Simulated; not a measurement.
# Li3Pb (111): surface energy and levels

The task, for Li3Pb: cut the (111) surface, relax it and get its surface energy and levels.

Program: an electronic-structure code. Level of theory: DFT PBE, scalar-relativistic, plane waves, PAW. These are calculated values, not measurements.

1 further run of the same task is left out (set aside as unsound or not needed).

### 1 The structure to begin with

The structure is cubic, space group Fm-3m (No. 225). The conventional cell has a = 6.702 Å, b = 6.702 Å, c = 6.702 Å, α = 90.00°, β = 90.00°, γ = 90.00°. Around Li (site symmetry m-3m) lie 8 Li at 2.90 Å. Li (site symmetry -43m) is surrounded by 4 Li at 2.90 Å and 4 Pb at 2.90 Å. Around Pb (site symmetry m-3m) lie 8 Li at 2.90 Å.

As a file:

```cif
data_structure
_symmetry_space_group_name_H-M 'P 1'
_symmetry_Int_Tables_number 1
_cell_length_a 4.7388
_cell_length_b 4.7388
_cell_length_c 4.7388
_cell_angle_alpha 60.000
_cell_angle_beta 60.000
_cell_angle_gamma 60.000
_cell_volume 75.25
loop_
_atom_site_label
_atom_site_type_symbol
_atom_site_fract_x
_atom_site_fract_y
_atom_site_fract_z
_atom_site_occupancy
Li1 Li 0.50000 0.50000 0.50000 1
Li2 Li 0.25000 0.25000 0.25000 1
Li3 Li 0.75000 0.75000 0.75000 1
Pb1 Pb 0.00000 0.00000 0.00000 1
```

This cell was relaxed beforehand with the same method: volume 18.81 Å³/atom, gap on the mesh none (metal).

### 2 The bulk in the cell of the plane

input.yaml reads:

```yaml
crystal:
  lattice:
    - [4.7387872426, 0.0, 0.0]
    - [-2.3693936213, 4.1039101352, 0.0]
    - [2.3693936213, 1.3679700451, 3.8692035813]
  atoms:
    - { symbol: Li, position: [0.0, 0.5, 0.5] }
    - { symbol: Li, position: [0.5, 0.75, 0.75] }
    - { symbol: Li, position: [0.5, 0.25, 0.25] }
    - { symbol: Pb, position: [0.0, 0.0, 0.0] }
basis:
  ecutwfc: 420
kpoints:
  mp_grid: { grid: [9, 9, 9] }
hamiltonian:
  xc: pbe
scf:
  occupations: { method: gaussian, width: 0.1 }
output:
  forces: true
  stress: true
  eigenvalues: true
```

Run with:

```sh
dft run input.yaml --threads 2 --pin off --max-ram 5632MiB --backend cpu --events-out ev --progress --plain --runs-dir out
```

Standard output, shortened:

```text
Warning: RAYON_NUM_THREADS=2 ignored (pool sized by the plan → 2); use --threads N
[...]
Pseudopotentials: kind: paw
Pseudopotential: Li, paw, valence charge 3, recommended cutoff 420 eV (normal), Li.paw
Pseudopotential: Pb, paw, valence charge 14, recommended cutoff 420 eV (normal), Pb.paw
Functional definition: PBE
[...]
Crystal: 4 atoms, lattice volume = 75.247 Å³
Basis set: ecut = 420 eV, 1459 PW (Γ), exchange–correlation on 64×64×64 points (8 copies of the dense FFT grid, shifted against one another)
Bands: 16, of which v1, the nominal top of the filled ones, is band 12 counted from 1 (11 counted from 0)
Symmetry: 48 space group operations
Space group: Fm-3m (ITA 225), of the structure as read, at distance tolerance 4.2e-5 Å
[...]
E sigma→0 (E₀):  -12521.780882 eV
Entropy (-TS):   -0.011068 eV (-2.767 meV/atom)
Fermi energy:    5.363916 eV
[...]
--- Forces (eV/Å), atoms counted from 1 ---
  atom   1  Li    -0.00000000     0.00000000    -0.00000000
  atom   2  Li    -0.00000000    -0.00000000     0.00000000
  atom   3  Li    -0.00000000     0.00000000    -0.00000000
  atom   4  Pb     0.00000000     0.00000000     0.00000000
[...]
--- Stress (GPa, compression-positive) ---
       -0.056347      -0.000000       0.000000
       -0.000000      -0.056347       0.000000
        0.000000       0.000000      -0.056347
  P = ⅓ Tr σ = -0.0563 GPa (-0.563 kbar)
--- Band table (eV; the first three rows and the last of 35) ---
  k-point 0: bands = ["-41.1646", "-40.6761", "-40.6698", "-10.9155", "-10.9155", "-10.9155", "-10.8777", "-10.8777", "-3.4597", "6.6265", "6.6265", "6.6265", "7.6204", "8.8236", "8.8236", "8.8236"]
[...]
```

It took 0.54 s on 2 threads of AMD EPYC 9R45 (Zen 5), shared host; peak memory 0.42 GiB.

Bulk reference and slab share their plane, in-plane mesh and smearing. Its energy with the smearing taken to zero: -3130.4452 eV/atom.

### 3 The (111) slab

Miller indices refer to the conventional cell of the relaxed bulk, Fm-3m (No. 225): a = 6.702 Å, b = 6.702 Å, c = 6.702 Å, α = 90.00°, β = 90.00°, γ = 90.00°.

The slab is a (111) slab, 10.6 Å thick as cut, with 15 Å of vacuum; its outer planes are Pb (top) and Li (bottom).

The slab as cut. Its planes from the bottom up:

```csv
plane,atoms per cell,height over the lowest (Å)
1,Li,0.00
2,Li,0.97
3,Li,1.93
4,Pb,2.90
5,Li,3.87
6,Li,4.84
7,Li,5.80
8,Pb,6.77
9,Li,7.74
10,Li,8.71
11,Li,9.67
12,Pb,10.64
```

### 4 Single point on the unrelaxed (111) slab

The cell repeats along c, and a dipole correction in the vacuum removes the field between the copies.

input.yaml reads:

```yaml
crystal:
  lattice:
    - [4.7387872426, 0.0, 0.0]
    - [-2.3693936213, 4.1039101352, 0.0]
    - [0.0, 0.0, 25.6403098486]
  atoms:
    - { symbol: Li, position: [0.6666666667, 0.3333333333, 0.2925081656] }
    - { symbol: Li, position: [0.3333333333, 0.6666666667, 0.3302339537] }
    - { symbol: Li, position: [0.0, 0.0, 0.3679597418] }
    - { symbol: Pb, position: [0.6666666667, 0.3333333333, 0.4056855298] }
    - { symbol: Li, position: [0.3333333333, 0.6666666667, 0.4434113179] }
    - { symbol: Li, position: [0.0, 0.0, 0.481137106] }
    - { symbol: Li, position: [0.6666666667, 0.3333333333, 0.518862894] }
    - { symbol: Pb, position: [0.3333333333, 0.6666666667, 0.5565886821] }
    - { symbol: Li, position: [0.0, 0.0, 0.5943144702] }
    - { symbol: Li, position: [0.6666666667, 0.3333333333, 0.6320402582] }
    - { symbol: Li, position: [0.3333333333, 0.6666666667, 0.6697660463] }
    - { symbol: Pb, position: [0.0, 0.0, 0.7074918344] }
basis:
  ecutwfc: 420
kpoints:
  mp_grid: { grid: [9, 9, 1] }
hamiltonian:
  xc: pbe
scf:
  occupations: { method: gaussian, width: 0.1 }
output:
  forces: true
  eigenvalues: true
efield:
  axis: 3
  dipole_correction: true
  ramp_width: 0.04
```

Run with:

```sh
dft run input.yaml --threads 2 --pin off --max-ram 5632MiB --backend cpu --events-out ev --progress --plain --runs-dir out
```

Standard output:

```text
Warning: RAYON_NUM_THREADS=2 ignored (pool sized by the plan → 2); use --threads N
Engine: dft, x86_64-unknown-linux-gnu
[... 4 set-up lines as earlier in the session ...]
  parameter kappa = 0.804
  parameter beta = 0.06672455060314922
  exchange = pbe_x(kappa = kappa, mu = beta*pi^2/3)
  correlation = pbe_c(beta = beta)
Crystal: 12 atoms, lattice volume = 498.641 Å³
Basis set: ecut = 420 eV, 9667 PW (Γ), exchange–correlation on 64×64×360 points (8 copies of the dense FFT grid, shifted against one another)
Bands: 47, of which v1, the nominal top of the filled ones, is band 35 counted from 1 (34 counted from 0)
Symmetry: 6 space group operations
Space group: P3m1 (ITA 156), of the structure as read, at distance tolerance 7.9e-5 Å
k-points: 12 of 81 (time reversal used)
Non-local potential: Li, projectors of the file, l = 0: 3, l = 1: 2, l = 2: 1
Non-local potential: Pb, projectors of the file, l = 0: 2, l = 1: 2, l = 2: 2, l = 3: 2
PAW form: soft (Blöchl's): semilocal exchange-correlation on the pseudo side does not see the compensation charge
PAW one-centre angular grid: Li, 110 points (default); XC on 64 Gauss nodes
PAW one-centre angular grid: Pb, 590 points (default); XC on 64 Gauss nodes
Initial density: superposition of atomic densities (neutral atoms: chi_scale 0, normalization atom), corrected by the library's trained network
Initial wavefunctions: pseudopotential atomic-orbital guess
Functional: x = pbe(κ = 0.804, μ = 0.2195149727645171), c = pbe(β = 0.06672455060314922)
SCF iter   1: F=—  HF=-37562.866360 eV  |F-HF|=—  |Δ(HF+E_count)|=         —  Δρ=3.60e-3  dr2=5.13e0  ethr=1.77e-3  p=-0.188 e·Å  D=-6.81e-2 V/Å  ΔV_dip=1.75 eV  dr2_dipole=4.25e0  V_vac-E_F(+/−)=4.62/2.87 eV  ⟨swp⟩=14.2  Hψ=3675  notcnv=0  defer=8
efield: sawtooth ramp at fractional position 0.9800 (placed from the atoms, in the widest stretch of the axis that holds none; the zero of the levels goes with the place), width 0.0400; the density the first Hamiltonian is built on has a dipole p = -0.188 e·Å; the dipole correction subtracts the counter field D = -6.81e-2 V/Å, which shifts the + side's vacuum level by +1.75 eV against the − side's; the planar-averaged density in the ramp window peaks in size at 4.3e-5 e/Å³
preconditioner: auto → LDOS  [metal: Δε(μ)=0.041 eV  Ē_g=6.026 eV  σ=0.100 eV  W_gap=0.22  n_scr=82 (ndim 8)  ℏωp=7.6 eV  f_vac=0.452  D(μ)=5.66/eV (n_scr^D=10)  β→1.0]
SCF iter   2: F=—  HF=-37562.775235 eV  |F-HF|=—  |Δ(HF+E_count)|=   9.11e-2  Δρ=1.47e-3  dr2=1.58e-1  ethr=1.77e-3  p=-0.125 e·Å  D=-4.53e-2 V/Å  ΔV_dip=1.16 eV  dr2_dipole=4.53e-2  V_vac-E_F(+/−)=4.37/3.21 eV  ⟨swp⟩=1.0  Hψ=660  notcnv=0  defer=44
SCF iter   3: F=—  HF=-37562.765360 eV  |F-HF|=—  |Δ(HF+E_count)|=   9.87e-3  Δρ=4.75e-4  dr2=2.03e-2  ethr=2.29e-4  p=-0.125 e·Å  D=-4.55e-2 V/Å  ΔV_dip=1.17 eV  dr2_dipole=1.51e-2  V_vac-E_F(+/−)=4.40/3.23 eV  ⟨swp⟩=1.5  Hψ=497  notcnv=0  defer=65
SCF iter   4: F=—  HF=-37562.765319 eV  |F-HF|=—  |Δ(HF+E_count)|=   4.06e-5  Δρ=2.28e-4  dr2=2.32e-3  ethr=2.94e-5  p=-0.120 e·Å  D=-4.36e-2 V/Å  ΔV_dip=1.12 eV  dr2_dipole=1.93e-3  V_vac-E_F(+/−)=4.39/3.27 eV  ⟨swp⟩=1.0  Hψ=487  notcnv=0  defer=65
SCF iter   5: F=—  HF=-37562.765237 eV  |F-HF|=—  |Δ(HF+E_count)|=   8.25e-5  Δρ=8.45e-5  dr2=2.46e-4  ethr=3.37e-6  p=-0.118 e·Å  D=-4.27e-2 V/Å  ΔV_dip=1.10 eV  dr2_dipole=4.97e-5  V_vac-E_F(+/−)=4.38/3.29 eV  ⟨swp⟩=1.5  Hψ=502  notcnv=0  defer=65
SCF iter   6: F=—  HF=-37562.765249 eV  |F-HF|=—  |Δ(HF+E_count)|=   1.25e-5  Δρ=4.19e-5  dr2=4.82e-5  ethr=3.56e-7  p=-0.117 e·Å  D=-4.24e-2 V/Å  ΔV_dip=1.09 eV  dr2_dipole=1.07e-5  V_vac-E_F(+/−)=4.38/3.29 eV  ⟨swp⟩=2.0  Hψ=542  notcnv=0  defer=65
SCF iter   7: F=—  HF=-37562.765342 eV  |F-HF|=—  |Δ(HF+E_count)|=   9.26e-5  Δρ=2.12e-5  dr2=4.79e-6  ethr=6.98e-8  p=-0.116 e·Å  D=-4.23e-2 V/Å  ΔV_dip=1.08 eV  dr2_dipole=1.60e-7  V_vac-E_F(+/−)=4.38/3.30 eV  ⟨swp⟩=2.3  Hψ=740  notcnv=0  defer=54
SCF iter   8: F=—  HF=-37562.765343 eV  |F-HF|=—  |Δ(HF+E_count)|=   7.58e-7  Δρ=1.06e-5  dr2=1.57e-6  ethr=6.95e-9  p=-0.116 e·Å  D=-4.22e-2 V/Å  ΔV_dip=1.08 eV  dr2_dipole=4.06e-7  V_vac-E_F(+/−)=4.38/3.30 eV  ⟨swp⟩=2.0  Hψ=797  notcnv=0  defer=53
SCF iter   9: F=—  HF=-37562.765343 eV  |F-HF|=—  |Δ(HF+E_count)|=   1.73e-7  Δρ=3.72e-6  dr2=2.56e-7  ethr=2.28e-9  p=-0.116 e·Å  D=-4.21e-2 V/Å  ΔV_dip=1.08 eV  dr2_dipole=1.73e-8  V_vac-E_F(+/−)=4.38/3.30 eV  ⟨swp⟩=2.0  Hψ=783  notcnv=0  defer=53
SCF iter  10: F=-37562.765343 eV  HF=-37562.765343 eV  |F-HF|=1.75e-10  |Δ(HF+E_count)|=   5.21e-8  Δρ=1.36e-6  dr2=2.66e-8  ethr=1.45e-10  p=-0.116 e·Å  D=-4.21e-2 V/Å  ΔV_dip=1.08 eV  dr2_dipole=6.89e-11  V_vac-E_F(+/−)=4.38/3.30 eV  ⟨swp⟩=17.1  Hψ=2845  notcnv=0
SCF 1 converged in 10 iterations: F = -37562.765343 eV  dr2 = 2.66e-8
SCF converged after 10 iterations
Free energy (F): -37562.765343 eV
Harris-Foulkes:  -37562.765343 eV  (|F-HF|=1.75e-10)
Internal energy: -37562.728263 eV  (E = F + TS)
E sigma→0 (E₀):  -37562.746803 eV
Entropy (-TS):   -0.037080 eV (-3.090 meV/atom)
Fermi energy:    0.475808 eV
Dipole field:    D = -0.042122 V/Å  (p = -0.116073 e·Å, saw-weighted, corrected)
Work function:   Φ+ = 4.3828 eV   Φ− = 3.3027 eV
Levels:          The Fermi level and band energies are counted from a zero that moves with the ramp; work functions are not
--- Per-component energies (eV) ---
  E_band       = -1366.340175
  E_kinetic    = 1065.389970
  E_local      = -33268.477578  (includes V_loc(G=0)·N_el)
  E_nonlocal   = 749.093500
  E_hartree    = 15866.602195
  E_xc         = -752.757043
  E_vxc        = -514.671990  (∫ρ·V_xc dr)
  E_paw        = -31414.251420  (= ΣΔE_a)
  E_vpaw       = -1132.887203  (= ΣTr[D̂ρ^β])
  E_aug_tail   = 0.000282  (compensation charges beyond the density's cutoff)
  E_efield     = 0.002445  (sawtooth field / dipole correction)
  E_vefield    = 2.021737  (∫n·V_field dr)
  E_ewald      = 10191.669387
  E_smearing   = -0.037080  (= −TS)
  E_closure    = -0.000000  (closes the sum)
  Σ components = -37562.765343   (vs F -37562.765343, Δ=0.00e0)
--- Forces (eV/Å), atoms counted from 1 ---
  atom   1  Li     0.00000000     0.00000000    -0.08031192
  atom   2  Li     0.00000000    -0.00000000     0.43735768
  atom   3  Li     0.00000000     0.00000000     0.01053807
  atom   4  Pb    -0.00000000     0.00000000    -0.23441568
  atom   5  Li    -0.00000000    -0.00000000    -0.15141486
  atom   6  Li    -0.00000000     0.00000000    -0.04338586
  atom   7  Li     0.00000000     0.00000000     0.00244590
  atom   8  Pb     0.00000000     0.00000000     0.23884649
  atom   9  Li    -0.00000000    -0.00000000    -0.18365849
  atom  10  Li     0.00000000     0.00000000     0.01983942
  atom  11  Li    -0.00000000     0.00000000    -0.01778253
  atom  12  Pb    -0.00000000     0.00000000     0.00193145
  max |Σ_I F_I| component: 1.03e-5 eV/Å
--- Band table (eV; the first three rows and the last of 12) ---
  k-point 0: bands = ["-47.0200", "-46.4995", "-46.1665", "-45.8895", "-45.7785", "-45.7008", "-45.6923", "-45.6906", "-45.5064", "-16.1392", "-16.1363", "-16.1363", "-16.1186", "-16.1186", "-15.9354", "-15.9120", "-15.9120", "-15.8860", "-15.8860", "-15.8455", "-15.8255", "-15.8255", "-15.7991", "-15.7991", "-8.3237", "-8.0125", "-7.7010", "-2.4838", "-1.4585", "-0.1045", "0.9695", "0.9695", "1.0584", "1.3134", "1.3134", "1.9612", "1.9612", "2.7562", "2.9611", "3.1868", "3.2228", "3.2228", "3.7227", "3.7879", "3.7879", "4.2402", "4.4257"]
  k-point 1: bands = ["-47.0200", "-46.4995", "-46.1664", "-45.8895", "-45.7785", "-45.7008", "-45.6923", "-45.6907", "-45.5064", "-16.1385", "-16.1360", "-16.1350", "-16.1191", "-16.1184", "-15.9344", "-15.9118", "-15.9111", "-15.8864", "-15.8850", "-15.8445", "-15.8253", "-15.8244", "-15.7996", "-15.7982", "-8.2684", "-7.9647", "-7.6616", "-2.4082", "-1.4108", "-0.1390", "0.2060", "0.5511", "0.5963", "1.0620", "1.0992", "1.3578", "1.8881", "2.9227", "3.0007", "3.2848", "3.5719", "3.7414", "3.8715", "4.0267", "4.0849", "4.2558", "4.3997"]
  k-point 2: bands = ["-47.0199", "-46.4995", "-46.1664", "-45.8893", "-45.7785", "-45.7008", "-45.6924", "-45.6908", "-45.5065", "-16.1381", "-16.1340", "-16.1319", "-16.1204", "-16.1176", "-15.9321", "-15.9115", "-15.9095", "-15.8873", "-15.8818", "-15.8421", "-15.8247", "-15.8223", "-15.8006", "-15.7954", "-8.1147", "-7.8362", "-7.5594", "-2.1935", "-1.4289", "-0.8661", "-0.6173", "-0.0281", "0.1960", "0.3367", "0.6088", "1.1094", "1.5628", "2.4864", "2.8049", "3.0651", "3.5342", "3.6456", "4.0715", "4.3850", "4.6281", "4.7142", "4.9148"]
  k-point 11: bands = ["-47.0199", "-46.4995", "-46.1662", "-45.8890", "-45.7785", "-45.7007", "-45.6926", "-45.6910", "-45.5066", "-16.1311", "-16.1308", "-16.1307", "-16.1192", "-16.1183", "-15.9257", "-15.9098", "-15.9097", "-15.8806", "-15.8804", "-15.8355", "-15.8221", "-15.8219", "-15.7947", "-15.7947", "-7.5691", "-7.5291", "-7.3213", "-2.1204", "-1.9591", "-1.9116", "-1.4308", "-1.0797", "-0.9897", "-0.4603", "0.0866", "0.3040", "0.7860", "1.3850", "2.2430", "3.3485", "3.6219", "3.8498", "4.7903", "4.8056", "5.2698", "5.9746", "5.9761"]
```

It took 5.3 s on 2 threads of AMD EPYC 9R45 (Zen 5), shared host; peak memory 0.81 GiB.

From the log: work function 4.38 eV (top face), 3.30 eV (bottom face); dipole along +c -0.116 e·Å per cell.

### 5 Changing settings: dispersion d3bjatm, occupations.method cold, occupations.width 0.15

input.yaml: that of step 4 with these lines changed.

```diff
@@ -24,4 +24,5 @@
   xc: pbe
+  dispersion: d3bjatm
 scf:
-  occupations: { method: gaussian, width: 0.1 }
+  occupations: { method: cold, width: 0.15 }
 output:
```

Run with:

```sh
dft run input.yaml --threads 2 --pin off --max-ram 5632MiB --backend cpu --events-out ev --progress --plain --runs-dir out
```

Standard output, shortened:

```text
Warning: RAYON_NUM_THREADS=2 ignored (pool sized by the plan → 2); use --threads N
[...]
[... 4 set-up lines as earlier in the session ...]
[...]
Crystal: 12 atoms, lattice volume = 498.641 Å³
[...]
  atom   1  Li     0.00000000     0.00000000    -0.01727611
  atom   2  Li     0.00000000    -0.00000000     0.49753661
  atom   3  Li     0.00000000     0.00000000     0.06165188
  atom   4  Pb    -0.00000000     0.00000000    -0.18468008
  atom   5  Li     0.00000000    -0.00000000    -0.13725670
  atom   6  Li    -0.00000000     0.00000000    -0.03583898
  atom   7  Li     0.00000000     0.00000000     0.00524858
  atom   8  Pb     0.00000000     0.00000000     0.22216343
[...]
--- Band table (eV; the first three rows and the last of 12) ---
[...]
```

It took 6.3 s on 2 threads of AMD EPYC 9R45 (Zen 5), shared host; peak memory 0.82 GiB.

```csv
run,ending,energy change,gap (eV),force (eV/Å),cycles,time
step 4,converged,0,0.00,0.44,10,5.3 s
variant,converged,-205.5 meV/atom (σ→0) (offset of the dispersion model),0.00,0.50,11,6.3 s
```

Changing the dispersion term and smearing moves the energy by -205.5 meV/atom (σ→0 values), and the largest force goes from 0.44 to 0.50 eV/Å. Cost: 11 SCF cycles against 10.

(Part 1 of 3 ends here.)
